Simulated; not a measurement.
# C₂H₈AlB: Born-Oppenheimer dynamics

Aim: follow C₂H₈AlB for 30 steps at constant energy (700 K) and see how far bonds stretch and how energy moves between motion and potential.

Method: revPBE/6-31G*; program: unnamed code, Gaussian basis.

## 1. The geometry

An earlier PBE0-D4 in a triple-zeta def2 set relaxation fixed the geometry.

SMILES `[BH2][Al]([CH3])[CH3]`, 12 atoms, charge 0, spin multiplicity 1.

Atoms are counted from 1 here; the program's logs count them from 0.

Bond lengths: B1–Al2 2.124 Å, B1–H5 1.202 Å, B1–H6 1.202 Å, Al2–C3 1.964 Å, Al2–C4 1.964 Å, C3–H7 1.097 Å, C3–H8 1.095 Å, C3–H9 1.093 Å, C4–H10 1.094 Å, C4–H11 1.097 Å, C4–H12 1.093 Å. Angles: Al2–B1–H5 123.3°, Al2–B1–H6 123.3°, H5–B1–H6 113.4°, B1–Al2–C3 121.0°, B1–Al2–C4 120.7°, C3–Al2–C4 118.3°, Al2–C3–H7 109.6°, Al2–C3–H8 111.2°, Al2–C3–H9 114.1°, H7–C3–H8 106.3°, H7–C3–H9 107.2°, H8–C3–H9 108.1°, Al2–C4–H10 111.9°, Al2–C4–H11 109.5°, Al2–C4–H12 113.6°, H10–C4–H11 106.6°, H10–C4–H12 108.2°, H11–C4–H12 106.7°.

Geometry (Å):

```xyz
12

B    -1.0884    1.9622   -0.2438
Al   -0.0667    0.1147   -0.0104
C     0.0201   -0.7803    1.7355
C     0.8262   -0.7380   -1.5378
H    -2.2585    2.0410   -0.5087
H    -0.5537    3.0322   -0.1227
H    -0.6552   -1.6449    1.7395
H     1.0238   -1.1726    1.9296
H    -0.2646   -0.1446    2.5772
H     0.8225   -1.8290   -1.4546
H     1.8785   -0.4288   -1.5653
H     0.3931   -0.4674   -2.5042
```

## 2. Dynamics

Contents of in.yaml:

```yaml
crystal:
  periodic: [false, false, false]
  atoms:
    - {symbol: B, position_ang: [-1.088377, 1.962229, -0.243846]}
    - {symbol: Al, position_ang: [-0.066714, 0.114670, -0.010430]}
    - {symbol: C, position_ang: [0.020051, -0.780306, 1.735470]}
    - {symbol: C, position_ang: [0.826153, -0.737951, -1.537814]}
    - {symbol: H, position_ang: [-2.258474, 2.041049, -0.508724]}
    - {symbol: H, position_ang: [-0.553678, 3.032249, -0.122748]}
    - {symbol: H, position_ang: [-0.655248, -1.644852, 1.739459]}
    - {symbol: H, position_ang: [1.023824, -1.172633, 1.929585]}
    - {symbol: H, position_ang: [-0.264628, -0.144598, 2.577164]}
    - {symbol: H, position_ang: [0.822531, -1.828976, -1.454624]}
    - {symbol: H, position_ang: [1.878525, -0.428785, -1.565293]}
    - {symbol: H, position_ang: [0.393135, -0.467395, -2.504199]}
basis:
  gaussian: {orbitals: "6-31G*"}
hamiltonian: {xc: {name: revPBE}}
md: {timestep: 0.5 fs, n_steps: 30, ensemble: nve, temperature: 700, initial_velocities: maxwell_boltzmann, seed: 256}
```

Command:

```
$ dft run in.yaml --threads 2 --pin off --events-out ev --progress --plain --max-ram 4352MiB
```

The log of the run:

```text
Functional definition: revPBE
  name "revPBE"
  cite "Zhang & Yang, Phys. Rev. Lett. 80, 890 (1998) doi:10.1103/PhysRevLett.80.890"
  cite "Perdew, Burke & Ernzerhof, Phys. Rev. Lett. 77, 3865 (1996) doi:10.1103/PhysRevLett.77.3865"
  parameter kappa = 1.245
  parameter beta = 0.06672455060314922
  exchange = pbe_x(kappa = kappa, mu = beta*pi^2/3)
  correlation = pbe_c(beta = beta)
1039 factors; their error is unknown
mean field evaluation 1: about -9461.0982 eV, gradient 7.2e1 eV
mean field evaluation 2: about -9433.0474 eV, gradient 1.1e2 eV
mean field evaluation 4: about -9473.7574 eV, gradient 5.1e0 eV
mean field evaluation 8: about -9473.8391 eV, gradient 9.7e-2 eV
mean field evaluation 16: about -9473.7798 eV, gradient 4.9e-5 eV
mean field -9473.77981685 eV, -348.1549867106 hartree, gradient 4.9e-5 eV, S^2 0.000000; 0 other end points of the search recorded, 0 dependent functions left out
the calculation of the forces begins
reference -9473.77986576 eV, -348.1549885081 hartree; 19, 19 occupied and 61, 61 virtual orbitals, 1039 factors
md step     0: t =     0.00 fs  T =   700.0 K  F+E_penalty+E_count = -9473.77981685 eV  E_kin = 0.904820 eV  conserved = -9472.87499686 eV  (26 SCF iters)
these checks for a lower state are left out or cut short: starts, cluster_reference, orbital_swaps, neighbouring_geometries, increment
1039 factors; their error is unknown
mean field -9473.74601502 eV, -348.1537445162 hartree, gradient 1.8e-5 eV, S^2 0.000000; 0 other end points of the search recorded, 0 dependent functions left out
the calculation of the forces begins
reference -9473.74606391 eV, -348.1537463131 hartree; 19, 19 occupied and 61, 61 virtual orbitals, 1039 factors
md step     1: t =     0.50 fs  T =   674.3 K  F+E_penalty+E_count = -9473.74601502 eV  E_kin = 0.871582 eV  conserved = -9472.87443324 eV  (28 SCF iters)
these checks for a lower state are left out or cut short: starts, cluster_reference, orbital_swaps, neighbouring_geometries, increment
1039 factors; their error is unknown
mean field -9473.67961783 eV, -348.1513044647 hartree, gradient 1.8e-5 eV, S^2 0.000000; 0 other end points of the search recorded, 0 dependent functions left out
the calculation of the forces begins
reference -9473.67966673 eV, -348.1513062617 hartree; 19, 19 occupied and 61, 61 virtual orbitals, 1039 factors
md step     2: t =     1.00 fs  T =   624.0 K  F+E_penalty+E_count = -9473.67961783 eV  E_kin = 0.806520 eV  conserved = -9472.87309815 eV  (28 SCF iters)
[... from here on, the SCF cycles and remarks between the steps are left out ...]
md step     3: t =     1.50 fs  T =   565.3 K  F+E_penalty+E_count = -9473.60211074 eV  E_kin = 0.730648 eV  conserved = -9472.87146231 eV  (28 SCF iters)
md step     4: t =     2.00 fs  T =   517.3 K  F+E_penalty+E_count = -9473.53901791 eV  E_kin = 0.668711 eV  conserved = -9472.87030653 eV  (27 SCF iters)
md step     5: t =     2.50 fs  T =   493.5 K  F+E_penalty+E_count = -9473.50817479 eV  E_kin = 0.637944 eV  conserved = -9472.87023123 eV  (28 SCF iters)
md step     6: t =     3.00 fs  T =   494.9 K  F+E_penalty+E_count = -9473.51090390 eV  E_kin = 0.639721 eV  conserved = -9472.87118334 eV  (28 SCF iters)
md step     7: t =     3.50 fs  T =   510.8 K  F+E_penalty+E_count = -9473.53273253 eV  E_kin = 0.660217 eV  conserved = -9472.87251602 eV  (27 SCF iters)
md step     8: t =     4.00 fs  T =   525.6 K  F+E_penalty+E_count = -9473.55284977 eV  E_kin = 0.679339 eV  conserved = -9472.87351058 eV  (27 SCF iters)
md step     9: t =     4.50 fs  T =   526.9 K  F+E_penalty+E_count = -9473.55494491 eV  E_kin = 0.681133 eV  conserved = -9472.87381232 eV  (27 SCF iters)
md step    10: t =     5.00 fs  T =   510.2 K  F+E_penalty+E_count = -9473.53298524 eV  E_kin = 0.659510 eV  conserved = -9472.87347559 eV  (27 SCF iters)
md step    11: t =     5.50 fs  T =   478.2 K  F+E_penalty+E_count = -9473.49089635 eV  E_kin = 0.618130 eV  conserved = -9472.87276622 eV  (27 SCF iters)
md step    12: t =     6.00 fs  T =   438.5 K  F+E_penalty+E_count = -9473.43879019 eV  E_kin = 0.566823 eV  conserved = -9472.87196722 eV  (27 SCF iters)
md step    13: t =     6.50 fs  T =   400.2 K  F+E_penalty+E_count = -9473.38864208 eV  E_kin = 0.517359 eV  conserved = -9472.87128354 eV  (28 SCF iters)
md step    14: t =     7.00 fs  T =   371.5 K  F+E_penalty+E_count = -9473.35098666 eV  E_kin = 0.480159 eV  conserved = -9472.87082814 eV  (28 SCF iters)
md step    15: t =     7.50 fs  T =   357.7 K  F+E_penalty+E_count = -9473.33298347 eV  E_kin = 0.462341 eV  conserved = -9472.87064240 eV  (28 SCF iters)
md step    16: t =     8.00 fs  T =   361.2 K  F+E_penalty+E_count = -9473.33760700 eV  E_kin = 0.466882 eV  conserved = -9472.87072488 eV  (28 SCF iters)
md step    17: t =     8.50 fs  T =   381.0 K  F+E_penalty+E_count = -9473.36356753 eV  E_kin = 0.492515 eV  conserved = -9472.87105267 eV  (28 SCF iters)
md step    18: t =     9.00 fs  T =   413.2 K  F+E_penalty+E_count = -9473.40564987 eV  E_kin = 0.534060 eV  conserved = -9472.87159026 eV  (27 SCF iters)
md step    19: t =     9.50 fs  T =   451.1 K  F+E_penalty+E_count = -9473.45532526 eV  E_kin = 0.583040 eV  conserved = -9472.87228540 eV  (27 SCF iters)
md step    20: t =    10.00 fs  T =   486.3 K  F+E_penalty+E_count = -9473.50169060 eV  E_kin = 0.628638 eV  conserved = -9472.87305273 eV  (27 SCF iters)
md step    21: t =    10.50 fs  T =   510.0 K  F+E_penalty+E_count = -9473.53296907 eV  E_kin = 0.659219 eV  conserved = -9472.87375031 eV  (27 SCF iters)
md step    22: t =    11.00 fs  T =   514.2 K  F+E_penalty+E_count = -9473.53886452 eV  E_kin = 0.664692 eV  conserved = -9472.87417290 eV  (27 SCF iters)
md step    23: t =    11.50 fs  T =   494.9 K  F+E_penalty+E_count = -9473.51378793 eV  E_kin = 0.639696 eV  conserved = -9472.87409226 eV  (28 SCF iters)
md step    24: t =    12.00 fs  T =   454.0 K  F+E_penalty+E_count = -9473.46022064 eV  E_kin = 0.586844 eV  conserved = -9472.87337707 eV  (27 SCF iters)
md step    25: t =    12.50 fs  T =   400.9 K  F+E_penalty+E_count = -9473.39036294 eV  E_kin = 0.518200 eV  conserved = -9472.87216318 eV  (27 SCF iters)
md step    26: t =    13.00 fs  T =   350.2 K  F+E_penalty+E_count = -9473.32364687 eV  E_kin = 0.452712 eV  conserved = -9472.87093481 eV  (28 SCF iters)
md step    27: t =    13.50 fs  T =   316.3 K  F+E_penalty+E_count = -9473.27918159 eV  E_kin = 0.408848 eV  conserved = -9472.87033386 eV  (27 SCF iters)
md step    28: t =    14.00 fs  T =   306.0 K  F+E_penalty+E_count = -9473.26618812 eV  E_kin = 0.395476 eV  conserved = -9472.87071243 eV  (27 SCF iters)
md step    29: t =    14.50 fs  T =   314.9 K  F+E_penalty+E_count = -9473.27887889 eV  E_kin = 0.407055 eV  conserved = -9472.87182413 eV  (27 SCF iters)
these checks for a lower state are left out or cut short: starts, cluster_reference, orbital_swaps, neighbouring_geometries, increment
1039 factors; their error is unknown
mean field -9473.30007426 eV, -348.1373564958 hartree, gradient 2.2e-5 eV, S^2 0.000000; 0 other end points of the search recorded, 0 dependent functions left out
the calculation of the forces begins
reference -9473.30012470 eV, -348.1373583492 hartree; 19, 19 occupied and 61, 61 virtual orbitals, 1039 factors
1039 factors; their error is unknown
mean field evaluation 256: about -9473.3610 eV, gradient 2.5e-1 eV
mean field -9473.30007426 eV, -348.1373564958 hartree, gradient 2.2e-5 eV, S^2 0.000000; 1 other end points of the search recorded, 0 dependent functions left out
the calculation of the forces begins
reference -9473.30012470 eV, -348.1373583492 hartree; 19, 19 occupied and 61, 61 virtual orbitals, 1039 factors
md step    30: t =    15.00 fs  T =   330.4 K  F+E_penalty+E_count = -9473.30007426 eV  E_kin = 0.427061 eV  conserved = -9472.87301348 eV  (28 SCF iters)
Total energy: -9473.30012470 eV, -348.1373583492 hartree
Atom 0 at    -1.133609     1.937504    -0.222921 Å, force     0.491639     0.385101     0.448092 eV/Å
Atom 1 at    -0.082576     0.117843    -0.014904 Å, force     1.105811    -1.027671    -0.153282 eV/Å
Atom 2 at    -0.003636    -0.746131     1.878454 Å, force     1.285012     0.817390    -0.580190 eV/Å
Atom 3 at     0.911959    -0.776707    -1.705183 Å, force    -0.027073     0.206587     2.182659 eV/Å
Atom 4 at    -2.168866     2.331998    -0.684614 Å, force    -0.152019    -0.024120    -0.056849 eV/Å
Atom 5 at    -0.454517     2.808232     0.345119 Å, force    -0.335583    -0.086065    -0.324178 eV/Å
Atom 6 at    -0.811272    -1.457397     1.778255 Å, force    -0.438382    -0.924179     0.405595 eV/Å
Atom 7 at     0.961706    -1.205343     2.219231 Å, force    -0.468136    -0.344063    -0.807528 eV/Å
Atom 8 at    -0.192260    -0.100993     2.737213 Å, force    -0.679163     0.598769     0.081788 eV/Å
Atom 9 at     0.937311    -1.875411    -1.667947 Å, force    -0.275585    -0.125401    -0.012298 eV/Å
Atom 10 at     1.931480    -0.465680    -1.926886 Å, force     0.607287     0.329236     0.333510 eV/Å
Atom 11 at     0.351896    -0.414540    -2.523837 Å, force    -1.113809     0.194415    -1.517318 eV/Å
Dipole moment:    -0.013331    -0.044160     0.001452 e Å
```

It took 38 s on 2 threads of Arm Neoverse V2, shared host; peak memory 0.43 GiB.

## 3. Frames and traces

Every 2 steps, with energies from the start:

| time (fs) | T (K) | potential (meV) | conserved (meV) | Al2–C4 (Å) |
| --- | --- | --- | --- | --- |
| 0.0 | 700 | 0.0 | 0.00 | 1.964 |
| 1.0 | 624 | 100.2 | 1.90 | 1.981 |
| 2.0 | 517 | 240.8 | 4.69 | 1.997 |
| 3.0 | 495 | 268.9 | 3.81 | 2.012 |
| 4.0 | 526 | 227.0 | 1.49 | 2.026 |
| 5.0 | 510 | 246.8 | 1.52 | 2.039 |
| 6.0 | 439 | 341.0 | 3.03 | 2.052 |
| 7.0 | 371 | 428.8 | 4.17 | 2.065 |
| 8.0 | 361 | 442.2 | 4.27 | 2.079 |
| 9.0 | 413 | 374.2 | 3.41 | 2.092 |
| 10.0 | 486 | 278.1 | 1.94 | 2.106 |
| 11.0 | 514 | 241.0 | 0.82 | 2.119 |
| 12.0 | 454 | 319.6 | 1.62 | 2.131 |
| 13.0 | 350 | 456.2 | 4.06 | 2.141 |
| 14.0 | 306 | 513.6 | 4.29 | 2.149 |
| 15.0 | 330 | 479.7 | 1.98 | 2.156 |

Positions (Å) and forces (eV/Å) at 15.0 fs:

```xyz
12

B    -1.134    1.938   -0.223    0.492    0.385    0.448
Al   -0.083    0.118   -0.015    1.106   -1.028   -0.153
C    -0.004   -0.746    1.878    1.285    0.817   -0.580
C     0.912   -0.777   -1.705   -0.027    0.207    2.183
H    -2.169    2.332   -0.685   -0.152   -0.024   -0.057
H    -0.455    2.808    0.345   -0.336   -0.086   -0.324
H    -0.811   -1.457    1.778   -0.438   -0.924    0.406
H     0.962   -1.205    2.219   -0.468   -0.344   -0.808
H    -0.192   -0.101    2.737   -0.679    0.599    0.082
H     0.937   -1.875   -1.668   -0.276   -0.125   -0.012
H     1.931   -0.466   -1.927    0.607    0.329    0.334
H     0.352   -0.415   -2.524   -1.114    0.194   -1.517
```

## 4. Results

```
                              quantity                          value
                                length             30 steps of 0.5 fs
     temperature, first and last frame                     700, 330 K
              temperature, second half  mean 403 K, from 306 to 514 K
                swing of the potential                        514 meV
largest change of the conserved energy                       4.77 meV
                       range of Al2–C4               1.964 to 2.156 Å
```

From 700 K at the start the temperature swings between 306 and 700 K: with 12 atoms it has no steady value yet; starting near a minimum, about half of the kinetic energy flows into the potential. The conserved energy moves by 4.77 meV, 0.9 % of the potential's swing, so the step is short enough for this stretch. Al2–C4 swings most, by 0.19 Å; no bond breaks. A run of 15 fs gives no averages.
